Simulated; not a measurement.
# GePt3: a trial structure relaxed, part 3 of 4

Aim: relax GePt3 from this start, structure listed in a database for this formula (C2/m, No. 12), and see where it ends.

DFT PBE, scalar-relativistic, plane waves, PAW.

## (4) The relaxation

input.yaml

```yaml
crystal:
  lattice:
    - [3.9718493403, -3.9661471724, 0.0]
    - [3.9718493403, 3.9661471724, 0.0]
    - [-3.8511017766, 0.0, 3.987061788]
  atoms:
    - { symbol: Ge, position: [0.2711811466, 0.2711811466, 0.4976338731] }
    - { symbol: Ge, position: [0.7288188534, 0.7288188534, 0.5023661269] }
    - { symbol: Pt, position: [0.2663116596, 0.7336883404, 0.5] }
    - { symbol: Pt, position: [0.7336883404, 0.2663116596, 0.5] }
    - { symbol: Pt, position: [0.7209707396, 0.7209707396, 0.0479033473] }
    - { symbol: Pt, position: [0.2790292604, 0.2790292604, 0.9520966527] }
    - { symbol: Pt, position: [0.8015791348, 0.1984208652, 0.0] }
    - { symbol: Pt, position: [0.1984208652, 0.8015791348, 0.0] }
basis:
  ecutwfc: 420
kpoints:
  mp_grid: { grid: [8, 8, 10] }
hamiltonian:
  xc: pbe
scf:
  occupations: { method: gaussian, width: 0.1 }
output:
  forces: true
  stress: true
  eigenvalues: true
relax:
  adjacent_minimum: "off"
  f_tol: 0.01
  max_steps: 80
  cell: { stress_tol: 0.05 }
```

Started as:

```sh
$ dft run input.yaml --threads 4 --pin off --max-ram 8192MiB --backend cpu --events-out ev --progress --plain --runs-dir out
```

Standard output:

```text
Warning: RAYON_NUM_THREADS=4 ignored (pool sized by the plan → 4); use --threads N
Engine: dft, x86_64-unknown-linux-gnu
Pseudopotentials: kind: paw
Pseudopotential: Ge, paw, valence charge 14, recommended cutoff 420 eV (normal), Ge.paw
Pseudopotential: Pt, paw, valence charge 18, recommended cutoff 420 eV (normal), Pt.paw
Functional definition: PBE
  parameter kappa = 0.804
  parameter beta = 0.06672455060314922
  exchange = pbe_x(kappa = kappa, mu = beta*pi^2/3)
  correlation = pbe_c(beta = beta)
Crystal: 8 atoms, lattice volume = 125.616 Å³
Basis set: ecut = 420 eV, 2469 PW (Γ), exchange–correlation on 80×80×80 points (8 copies of the dense FFT grid, shifted against one another)
Bands: 82, of which v1, the nominal top of the filled ones, is band 68 counted from 1 (67 counted from 0)
Symmetry: 4 space group operations
Space group: C2/m (ITA 12), of the structure as read, at distance tolerance 5.0e-5 Å
k-points: 186 of 640
Non-local potential: Ge, projectors of the file, l = 0: 2, l = 1: 2, l = 2: 3, l = 3: 1
Non-local potential: Pt, projectors of the file, l = 0: 3, l = 1: 2, l = 2: 2, l = 3: 1
PAW form: soft (Blöchl's): semilocal exchange-correlation on the pseudo side does not see the compensation charge
PAW one-centre angular grid: Ge, 590 points (default); XC on 64 Gauss nodes
PAW one-centre angular grid: Pt, 590 points (default); XC on 64 Gauss nodes
Initial density: superposition of atomic densities (neutral atoms: chi_scale 0, normalization atom), corrected by the library's trained network
Initial wavefunctions: pseudopotential atomic-orbital guess
Functional: x = pbe(κ = 0.804, μ = 0.2195149727645171), c = pbe(β = 0.06672455060314922)
SCF iter   1: F=—  HF=-83730.595306 eV  |F-HF|=—  |Δ(HF+E_count)|=         —  Δρ=5.00e-3  dr2=1.06e-2  ethr=1.77e-3  ⟨swp⟩=5.1  Hψ=50098  notcnv=0  defer=478
preconditioner: auto → Kerker (q_TF=auto, 2.765 Å⁻¹)  [metal: Δε(μ)=0.004 eV  Ē_g=13.362 eV  σ=0.100 eV  W_gap=0.02  n_scr=54 (ndim 8)  ℏωp=31.1 eV  f_vac=0.000  D(μ)=1.67/eV (n_scr^D=8)]
SCF iter   2: F=—  HF=-83730.602753 eV  |F-HF|=—  |Δ(HF+E_count)|=   7.45e-3  Δρ=2.88e-3  dr2=3.76e-3  ethr=7.78e-6  ⟨swp⟩=1.9  Hψ=21505  notcnv=0  defer=483
SCF iter   3: F=—  HF=-83730.604454 eV  |F-HF|=—  |Δ(HF+E_count)|=   1.70e-3  Δρ=3.54e-4  dr2=2.17e-4  ethr=2.76e-6  ⟨swp⟩=2.4  Hψ=21370  notcnv=0  defer=483
SCF iter   4: F=—  HF=-83730.604406 eV  |F-HF|=—  |Δ(HF+E_count)|=   4.75e-5  Δρ=1.69e-4  dr2=5.39e-5  ethr=1.60e-7  ⟨swp⟩=2.0  Hψ=17820  notcnv=0  defer=483
SCF iter   5: F=—  HF=-83730.604398 eV  |F-HF|=—  |Δ(HF+E_count)|=   8.40e-6  Δρ=5.18e-5  dr2=6.11e-6  ethr=3.96e-8  ⟨swp⟩=2.1  Hψ=20558  notcnv=0  defer=483
SCF iter   6: F=—  HF=-83730.604396 eV  |F-HF|=—  |Δ(HF+E_count)|=   1.57e-6  Δρ=1.60e-5  dr2=4.71e-7  ethr=4.49e-9  ⟨swp⟩=2.0  Hψ=21327  notcnv=0  defer=483
SCF iter   7: F=-83730.604396 eV  HF=-83730.604396 eV  |F-HF|=4.12e-9  |Δ(HF+E_count)|=   7.77e-8  Δρ=3.41e-6  dr2=1.43e-8  ethr=7.35e-11  ⟨swp⟩=8.5  Hψ=62654  notcnv=0
SCF 1 converged in 7 iterations: F = -83730.604396 eV  dr2 = 1.43e-8
relax step   1: F+E_penalty+E_count = -83730.60439610 eV  Δ(F+E_penalty+E_count) = +0.000e0 eV  max|allowed force component| = 4.244e-2 eV/Å  Δτ_max = 0.0000 Å  P = -0.087 GPa  Ω = 125.616 Å³  (7 SCF iters, dr2 threshold 1.00e-7 eV, accepted)
Crystal: 8 atoms, lattice volume = 125.784 Å³
Initial density: handed on by an earlier stage of this run
Initial wavefunctions: those handed on with the density
iter 1 solved again at ethr=3.45e-7 eV; its pass at ethr=3.10e-3 eV (dr2=4.69e-4 eV) is discarded
SCF iter   1: F=—  HF=-83730.605389 eV  |F-HF|=—  |Δ(HF+E_count)|=         —  Δρ=8.25e-4  dr2=3.65e-4  ethr=3.45e-7  ⟨swp⟩=3.0  Hψ=61967  notcnv=0
preconditioner: auto → Kerker (q_TF=auto, 2.764 Å⁻¹)  [metal: Δε(μ)=0.004 eV  Ē_g=13.364 eV  σ=0.100 eV  W_gap=0.02  n_scr=54 (ndim 8)  ℏωp=31.1 eV  f_vac=0.000  D(μ)=1.70/eV (n_scr^D=8)]
SCF iter   2: F=—  HF=-83730.605330 eV  |F-HF|=—  |Δ(HF+E_count)|=   5.93e-5  Δρ=4.63e-4  dr2=1.25e-4  ethr=2.68e-7  ⟨swp⟩=1.0  Hψ=15252  notcnv=0
SCF iter   3: F=—  HF=-83730.605316 eV  |F-HF|=—  |Δ(HF+E_count)|=   1.39e-5  Δρ=4.91e-5  dr2=3.62e-6  ethr=9.17e-8  ⟨swp⟩=2.6  Hψ=25051  notcnv=0
SCF iter   4: F=—  HF=-83730.605316 eV  |F-HF|=—  |Δ(HF+E_count)|=   5.64e-7  Δρ=1.71e-5  dr2=3.28e-7  ethr=2.66e-9  ⟨swp⟩=2.0  Hψ=21707  notcnv=0
iter 5 did not close the SCF: its close was put off for the readings that it lacked (scf_convergence_deferred on its scf_iter line)
SCF iter   5: F=-83730.605315 eV  HF=-83730.605315 eV  |F-HF|=8.12e-8  |Δ(HF+E_count)|=   3.61e-7  Δρ=7.16e-6  dr2=1.09e-7  ethr=2.41e-10  ⟨swp⟩=2.0  Hψ=17681  notcnv=0
SCF iter   6: F=-83730.605315 eV  HF=-83730.605315 eV  |F-HF|=5.81e-9  |Δ(HF+E_count)|=   2.27e-8  Δρ=1.92e-6  dr2=7.44e-9  ethr=8.00e-11  ⟨swp⟩=2.0  Hψ=47567  notcnv=0
SCF 2 converged in 6 iterations: F = -83730.605315 eV  dr2 = 7.44e-9
relax step   2: F+E_penalty+E_count = -83730.60531523 eV  Δ(F+E_penalty+E_count) = -9.191e-4 eV  max|allowed force component| = 1.042e-2 eV/Å  Δτ_max = 0.0084 Å  P = -0.241 GPa  Ω = 125.784 Å³  energy of the carried Pulay correction = -7.185e-5 eV  (6 SCF iters, dr2 threshold 3.57e-7 eV, accepted)
Crystal: 8 atoms, lattice volume = 125.533 Å³
Basis set: ecut = 420 eV, 2465 PW (Γ), exchange–correlation on 80×80×80 points (8 copies of the dense FFT grid, shifted against one another)
iter 1 solved again at ethr=1.86e-7 eV; its pass at ethr=3.10e-3 eV (dr2=2.53e-4 eV) is discarded
SCF iter   1: F=—  HF=-83730.605591 eV  |F-HF|=—  |Δ(HF+E_count)|=         —  Δρ=5.13e-4  dr2=2.56e-4  ethr=1.86e-7  ⟨swp⟩=3.0  Hψ=58417  notcnv=0
preconditioner: auto → Kerker (q_TF=auto, 2.765 Å⁻¹)  [metal: Δε(μ)=0.004 eV  Ē_g=13.381 eV  σ=0.100 eV  W_gap=0.02  n_scr=54 (ndim 8)  ℏωp=31.1 eV  f_vac=0.000  D(μ)=1.71/eV (n_scr^D=8)]
SCF iter   2: F=—  HF=-83730.605563 eV  |F-HF|=—  |Δ(HF+E_count)|=   2.85e-5  Δρ=2.84e-4  dr2=8.94e-5  ethr=1.86e-7  ⟨swp⟩=1.0  Hψ=15252  notcnv=0
SCF iter   3: F=—  HF=-83730.605540 eV  |F-HF|=—  |Δ(HF+E_count)|=   2.26e-5  Δρ=5.26e-5  dr2=6.41e-6  ethr=6.57e-8  ⟨swp⟩=2.2  Hψ=21536  notcnv=0
SCF iter   4: F=—  HF=-83730.605538 eV  |F-HF|=—  |Δ(HF+E_count)|=   2.19e-6  Δρ=2.28e-5  dr2=1.09e-6  ethr=4.72e-9  ⟨swp⟩=2.0  Hψ=18535  notcnv=0
iter 5 did not close the SCF: its close was put off for the readings that it lacked (scf_convergence_deferred on its scf_iter line)
SCF iter   5: F=-83730.605537 eV  HF=-83730.605538 eV  |F-HF|=4.85e-8  |Δ(HF+E_count)|=   3.58e-7  Δρ=8.05e-6  dr2=8.77e-8  ethr=8.00e-10  ⟨swp⟩=2.2  Hψ=21232  notcnv=0
SCF iter   6: F=-83730.605538 eV  HF=-83730.605538 eV  |F-HF|=3.78e-9  |Δ(HF+E_count)|=   1.39e-8  Δρ=2.01e-6  dr2=6.20e-9  ethr=6.45e-11  ⟨swp⟩=2.0  Hψ=48549  notcnv=0
SCF 3 converged in 6 iterations: F = -83730.605538 eV  dr2 = 6.20e-9
relax step   3: F+E_penalty+E_count = -83730.60553752 eV  Δ(F+E_penalty+E_count) = -2.223e-4 eV  max|allowed force component| = 9.232e-3 eV/Å  Δτ_max = 0.0037 Å  P = +0.229 GPa  Ω = 125.533 Å³  energy of the carried Pulay correction = +3.545e-5 eV  (6 SCF iters, dr2 threshold 2.51e-7 eV, accepted)
Crystal: 8 atoms, lattice volume = 125.661 Å³
iter 1 solved again at ethr=1.92e-8 eV; its pass at ethr=3.10e-3 eV (dr2=2.61e-5 eV) is discarded
SCF iter   1: F=—  HF=-83730.605617 eV  |F-HF|=—  |Δ(HF+E_count)|=         —  Δρ=1.68e-4  dr2=2.97e-5  ethr=1.92e-8  ⟨swp⟩=2.0  Hψ=56293  notcnv=0
preconditioner: auto → Kerker (q_TF=auto, 2.764 Å⁻¹)  [metal: Δε(μ)=0.004 eV  Ē_g=13.371 eV  σ=0.100 eV  W_gap=0.03  n_scr=54 (ndim 8)  ℏωp=31.1 eV  f_vac=0.000  D(μ)=1.70/eV (n_scr^D=8)]
SCF iter   2: F=—  HF=-83730.605615 eV  |F-HF|=—  |Δ(HF+E_count)|=   1.85e-6  Δρ=9.32e-5  dr2=9.65e-6  ethr=1.92e-8  ⟨swp⟩=1.0  Hψ=15252  notcnv=0
SCF iter   3: F=—  HF=-83730.605613 eV  |F-HF|=—  |Δ(HF+E_count)|=   1.99e-6  Δρ=1.87e-5  dr2=7.06e-7  ethr=7.09e-9  ⟨swp⟩=2.4  Hψ=21547  notcnv=0
iter 4 did not close the SCF: its close was put off for the readings that it lacked (scf_convergence_deferred on its scf_iter line)
SCF iter   4: F=-83730.605613 eV  HF=-83730.605613 eV  |F-HF|=8.38e-8  |Δ(HF+E_count)|=   2.33e-7  Δρ=7.12e-6  dr2=1.01e-7  ethr=5.19e-10  ⟨swp⟩=2.0  Hψ=18655  notcnv=0
iter 5 did not close the SCF: its close was put off for the readings that it lacked (scf_convergence_deferred on its scf_iter line)
SCF iter   5: F=-83730.605613 eV  HF=-83730.605613 eV  |F-HF|=6.84e-9  |Δ(HF+E_count)|=   3.28e-8  Δρ=2.74e-6  dr2=1.11e-8  ethr=7.43e-11  ⟨swp⟩=2.0  Hψ=18623  notcnv=0
SCF iter   6: F=-83730.605613 eV  HF=-83730.605613 eV  |F-HF|=4.37e-10  |Δ(HF+E_count)|=   1.98e-9  Δρ=6.74e-7  dr2=7.26e-10  ethr=8.15e-12  ⟨swp⟩=1.8  Hψ=39370  notcnv=0
SCF 4 converged in 6 iterations: F = -83730.605613 eV  dr2 = 7.26e-10
relax step   4: F+E_penalty+E_count = -83730.60561316 eV  Δ(F+E_penalty+E_count) = -7.564e-5 eV  max|allowed force component| = 3.680e-3 eV/Å  Δτ_max = 0.0011 Å  P = +0.013 GPa  Ω = 125.661 Å³  energy of the carried Pulay correction = -1.918e-5 eV  (6 SCF iters, dr2 threshold 1.87e-7 eV, accepted)
Initial wavefunctions: pseudopotential atomic-orbital guess (no wavefunctions were taken with the density)
iter 1 solved again at ethr=6.58e-8 eV; its pass at ethr=3.10e-3 eV (dr2=8.95e-5 eV) is discarded
SCF iter   1: F=—  HF=-83730.605534 eV  |F-HF|=—  |Δ(HF+E_count)|=         —  Δρ=1.51e-4  dr2=5.99e-7  ethr=6.58e-8  ⟨swp⟩=3.0  Hψ=86044  notcnv=0
preconditioner: auto → Kerker (q_TF=auto, 2.764 Å⁻¹)  [metal: Δε(μ)=0.004 eV  Ē_g=13.372 eV  σ=0.100 eV  W_gap=0.02  n_scr=54 (ndim 8)  ℏωp=31.1 eV  f_vac=0.000  D(μ)=1.70/eV (n_scr^D=8)]
SCF iter   2: F=—  HF=-83730.605601 eV  |F-HF|=—  |Δ(HF+E_count)|=   6.66e-5  Δρ=7.68e-5  dr2=1.55e-7  ethr=4.41e-10  ⟨swp⟩=2.0  Hψ=17624  notcnv=0
SCF iter   3: F=—  HF=-83730.605622 eV  |F-HF|=—  |Δ(HF+E_count)|=   2.18e-5  Δρ=4.36e-7  dr2=1.59e-10  ethr=1.14e-10  ⟨swp⟩=1.0  Hψ=15252  notcnv=0
iter 4 did not close the SCF: its close was put off for the readings that it lacked (scf_convergence_deferred on its scf_iter line)
SCF iter   4: F=-83730.605622 eV  HF=-83730.605622 eV  |F-HF|=1.46e-11  |Δ(HF+E_count)|=  2.91e-11  Δρ=1.76e-7  dr2=3.67e-11  ethr=1.00e-12  ⟨swp⟩=2.0  Hψ=19883  notcnv=0
iter 5 did not close the SCF: its close was put off for the readings that it lacked (scf_convergence_deferred on its scf_iter line)
SCF iter   5: F=-83730.605622 eV  HF=-83730.605622 eV  |F-HF|=0.00e0  |Δ(HF+E_count)|=    0.00e0  Δρ=7.90e-8  dr2=1.37e-11  ethr=1.00e-12  ⟨swp⟩=1.0  Hψ=15252  notcnv=0
iter 6 did not close the SCF: its close was put off for the readings that it lacked (scf_convergence_deferred on its scf_iter line)
SCF iter   6: F=-83730.605622 eV  HF=-83730.605622 eV  |F-HF|=0.00e0  |Δ(HF+E_count)|=    0.00e0  Δρ=2.55e-8  dr2=1.93e-12  ethr=1.00e-12  ⟨swp⟩=1.0  Hψ=15252  notcnv=0
iter 7 did not close the SCF: its close was put off for the readings that it lacked (scf_convergence_deferred on its scf_iter line)
SCF iter   7: F=-83730.605622 eV  HF=-83730.605622 eV  |F-HF|=0.00e0  |Δ(HF+E_count)|=    0.00e0  Δρ=6.67e-9  dr2=1.13e-13  ethr=1.00e-12  ⟨swp⟩=1.0  Hψ=15252  notcnv=0
SCF iter   8: F=-83730.605622 eV  HF=-83730.605622 eV  |F-HF|=1.46e-11  |Δ(HF+E_count)|=  2.91e-11  Δρ=1.39e-9  dr2=2.77e-15  ethr=1.00e-12  ⟨swp⟩=1.0  Hψ=31248  notcnv=0
SCF 5 converged in 8 iterations: F = -83730.605622 eV  dr2 = 2.77e-15
relax step   5: F+E_penalty+E_count = -83730.60562247 eV  Δ(F+E_penalty+E_count) = -9.314e-6 eV  max|allowed force component| = 3.693e-3 eV/Å  Δτ_max = 0.0000 Å  P = +0.013 GPa  Ω = 125.661 Å³  stress off target by 3.20e-2 GPa  SCF on the basis re-selected at this cell (its energy is not comparable with the rows above)  (8 SCF iters)
basis re-selected at this cell: Δ(F+E_penalty+E_count) = -9.314e-6 eV, ΔP = -0.000 GPa vs the last step (what re-selecting the basis moved, of the pressure what is left beyond the Pulay correction that the steps carried, after the strain that the cell walked since its last selection, with what the two solves' SCF thresholds leave and, on support functions, any second-order correction that the steps lacked; it is no measure of the basis error at this ecutwfc). This SCF's stress stands 3.20e-2 GPa from its target on what of the cell is left free (relax.cell.stress_tol is 5.00e-2 GPa) and its largest allowed force component is 3.69e-3 eV/Å (relax.f_tol is 1.00e-2 eV/Å): within both
SCF converged after 8 iterations
Free energy (F): -83730.605622 eV
Harris-Foulkes:  -83730.605622 eV  (|F-HF|=1.46e-11)
Internal energy: -83730.597098 eV  (E = F + TS)
E sigma→0 (E₀):  -83730.601360 eV
Entropy (-TS):   -0.008525 eV (-1.066 meV/atom)
Fermi energy:    20.277325 eV
--- Per-component energies (eV) ---
  E_band       = -1088.607000
  E_kinetic    = 4053.824819
  E_local      = -13312.437984  (includes V_loc(G=0)·N_el)
  E_nonlocal   = 2038.967971
  E_hartree    = 5220.020341
  E_xc         = -1723.137010
  E_vxc        = -1948.231033  (∫ρ·V_xc dr)
  E_paw        = -60766.853242  (= ΣΔE_a)
  E_vpaw       = -2360.773312  (= ΣTr[D̂ρ^β])
  E_aug_tail   = 0.001855  (compensation charges beyond the density's cutoff)
  E_ewald      = -19240.983849
  E_smearing   = -0.008525  (= −TS)
  E_closure    = 0.000000  (closes the sum)
  Σ components = -83730.605622   (vs F -83730.605622, Δ=0.00e0)
--- Forces (eV/Å), atoms counted from 1 ---
  atom   1  Ge     0.00362782     0.00000000     0.00141355
  atom   2  Ge    -0.00362782    -0.00000000    -0.00141355
  atom   3  Pt     0.00000000    -0.00064651    -0.00000000
  atom   4  Pt    -0.00000000     0.00064651     0.00000000
  atom   5  Pt     0.00235420     0.00000000     0.00369303
  atom   6  Pt    -0.00235420    -0.00000000    -0.00369303
  atom   7  Pt     0.00000000     0.00324110    -0.00000000
  atom   8  Pt    -0.00000000    -0.00324110     0.00000000
  max |Σ_I F_I| component: 4.34e-19 eV/Å
--- Stress (GPa, compression-positive) ---
        0.012161       0.000000       0.007597
        0.000000      -0.002028      -0.000000
        0.007597      -0.000000       0.029121
  P = ⅓ Tr σ = 0.0131 GPa (0.131 kbar)
--- Band table (eV; the first three rows and the last of 186) ---
  k-point 0: bands = ["-78.1219", "-78.1157", "-78.0986", "-78.0967", "-78.0947", "-78.0885", "-32.5257", "-32.5247", "-32.5165", "-32.4694", "-32.4624", "-32.4430", "-32.4345", "-32.4191", "-32.3391", "-32.3229", "-32.3155", "-32.2994", "-32.2415", "-32.2236", "-32.2011", "-32.1999", "-32.1997", "-32.1831", "-4.8922", "-4.8887", "-4.8838", "-4.8734", "-4.8695", "-4.8673", "-4.8673", "-4.8638", "-4.8603", "-4.8526", "8.1174", "10.1230", "13.4855", "14.2372", "14.2702", "14.3948", "14.6262", "14.6763", "14.9314", "14.9442", "15.5955", "15.9593", "16.0661", "16.4884", "16.6212", "16.8154", "16.8872", "17.0205", "17.4829", "17.5003", "17.6571", "17.6641", "17.7088", "17.7181", "17.7700", "18.1218", "18.4733", "18.7077", "18.7128", "18.9497", "19.2991", "19.6084", "19.8592", "20.2876", "20.3721", "20.4383", "20.7168", "21.1690", "21.5995", "21.6426", "23.8310", "24.0965", "24.1528", "26.1939", "26.6384", "28.3163", "29.0303", "29.3821"]
  k-point 1: bands = ["-78.1216", "-78.1157", "-78.0985", "-78.0966", "-78.0948", "-78.0888", "-32.5234", "-32.5211", "-32.5126", "-32.4638", "-32.4608", "-32.4383", "-32.4341", "-32.4154", "-32.3416", "-32.3276", "-32.3152", "-32.3024", "-32.2437", "-32.2273", "-32.2035", "-32.2017", "-32.2002", "-32.1889", "-4.8921", "-4.8888", "-4.8834", "-4.8732", "-4.8692", "-4.8672", "-4.8668", "-4.8637", "-4.8598", "-4.8529", "8.2199", "10.1419", "13.5200", "14.1925", "14.2595", "14.3928", "14.6067", "14.7709", "14.9190", "14.9387", "15.5990", "15.9448", "16.0573", "16.1952", "16.6434", "16.6441", "16.7449", "16.9999", "17.3187", "17.4660", "17.4914", "17.5504", "17.6207", "17.8226", "17.8856", "18.2749", "18.5086", "18.7706", "18.9770", "18.9877", "19.2438", "19.5739", "19.5853", "20.1766", "20.2456", "20.6036", "21.0505", "21.2267", "21.3074", "22.0030", "24.1065", "24.2062", "24.6118", "26.3807", "26.6257", "28.3547", "28.9377", "29.3884"]
  k-point 2: bands = ["-78.1208", "-78.1157", "-78.0983", "-78.0966", "-78.0948", "-78.0899", "-32.5160", "-32.5122", "-32.5016", "-32.4572", "-32.4481", "-32.4324", "-32.4248", "-32.4042", "-32.3495", "-32.3394", "-32.3167", "-32.3106", "-32.2515", "-32.2358", "-32.2133", "-32.2069", "-32.2041", "-32.1994", "-4.8916", "-4.8888", "-4.8825", "-4.8726", "-4.8684", "-4.8669", "-4.8656", "-4.8634", "-4.8586", "-4.8537", "8.5173", "10.1975", "13.4867", "14.0093", "14.1597", "14.5253", "14.5824", "14.8137", "14.9470", "15.0926", "15.5613", "15.6294", "16.0303", "16.0552", "16.3949", "16.5915", "16.8429", "16.8591", "17.0455", "17.0741", "17.1655", "17.4607", "17.4809", "17.9239", "17.9985", "18.4703", "18.5265", "18.6028", "18.8022", "19.0836", "19.3097", "19.4074", "19.4668", "20.1344", "20.1601", "20.6876", "21.3206", "21.6162", "21.7934", "22.4594", "24.5733", "24.5794", "25.8576", "26.5956", "26.7696", "28.3403", "28.6033", "29.4938"]
  k-point 185: bands = ["-78.1166", "-78.1157", "-78.1033", "-78.0974", "-78.0948", "-78.0883", "-32.5217", "-32.4939", "-32.4544", "-32.4535", "-32.4154", "-32.4070", "-32.3935", "-32.3662", "-32.3642", "-32.3482", "-32.3326", "-32.3153", "-32.2882", "-32.2816", "-32.2464", "-32.2387", "-32.2215", "-32.1858", "-4.8873", "-4.8866", "-4.8760", "-4.8759", "-4.8667", "-4.8665", "-4.8655", "-4.8628", "-4.8559", "-4.8522", "9.7663", "10.3600", "12.3487", "13.3632", "13.5413", "14.4715", "14.5455", "14.6191", "14.8441", "15.3365", "15.6315", "15.9082", "15.9517", "16.1979", "16.2487", "16.4881", "16.7007", "16.7482", "16.8765", "16.9435", "17.0484", "17.2712", "17.4623", "17.4673", "17.5998", "18.0526", "18.1115", "18.2631", "18.5209", "18.7356", "19.0283", "19.4554", "19.4785", "20.2923", "20.9018", "21.0317", "21.9303", "23.3775", "24.1552", "24.9692", "25.4348", "25.8147", "26.4230", "26.4626", "27.2526", "27.4826", "27.6341", "28.0512"]
--- Relaxed structure (4 steps of the walk, 4 accepted, 1 SCFs on fresh bases) ---
  F+E_penalty+E_count = -83730.60562247 eV   max|allowed force component| = 3.693e-3 eV/Å   (the final SCF, on the basis selected at the relaxed cell)
  cell:  # Å, volume = 125.6608 Å³
    - [3.978673544565699, -3.971877335795436, 0.001620637383476539]
    - [3.978673544565699, 3.971877335795436, 0.001620637383476539]
    - [-3.856091674778302, 0.0, 3.9743310171599866]
  atoms:
    - { symbol: Ge, position: [0.2722198757433486, 0.2722198757433486, 0.497577954060531] }
    - { symbol: Ge, position: [0.7277801242566515, 0.7277801242566515, 0.5024220459394692] }
    - { symbol: Pt, position: [0.266613863965521, 0.7333861360344791, 0.5000000000000001] }
    - { symbol: Pt, position: [0.7333861360344791, 0.266613863965521, 0.5000000000000001] }
    - { symbol: Pt, position: [0.7211241400102135, 0.7211241400102135, 0.05007711863870754] }
    - { symbol: Pt, position: [0.2788758599897867, 0.2788758599897867, 0.9499228813612928] }
    - { symbol: Pt, position: [0.8023762410595235, 0.19762375894047662, 5.421010862427522e-20] }
    - { symbol: Pt, position: [0.19762375894047662, 0.8023762410595235, 5.421010862427522e-20] }
```

Wall time 62 s (4 threads of Intel Xeon 6975P-C (Granite Rapids), shared host); peak memory 1.6 GiB.

Step by step:

```
step  E - E(step 1) (eV/cell)  largest force component (eV/Å)  pressure (GPa)  volume (Å³)
   1                   0.0000                          0.0424           -0.09       125.62
   2                  -0.0009                          0.0104           -0.24       125.78
   3                  -0.0011                          0.0092            0.23       125.53
   4                  -0.0012                          0.0037            0.01       125.66
   5                  -0.0012                          0.0037            0.01       125.66
```

Step 1 is the start. Step 5 repeats the geometry before it on a plane-wave basis chosen anew for that cell, so its energy need not be comparable with the rows above.

Lengths and angles in the start's conventional setting:

|  | before | after | change |
| --- | --- | --- | --- |
| a (Å) | 7.944 | 7.957 | +0.2 % |
| b (Å) | 7.932 | 7.944 | +0.1 % |
| c (Å) | 5.543 | 5.538 | -0.1 % |
| β (°) | 134.01 | 134.11 | +0.1 % |
| volume (Å³/atom) | 15.70 | 15.71 | 0.0 % |
| shortest distance (Å) | 2.476 | 2.468 | -0.3 % |
| space group (0.01 Å) | C2/m | C2/m | same |

Forces and stress were held to the start's 4 operations: a distortion of lower symmetry was not tested.

(Continued in part 4 of 4.)
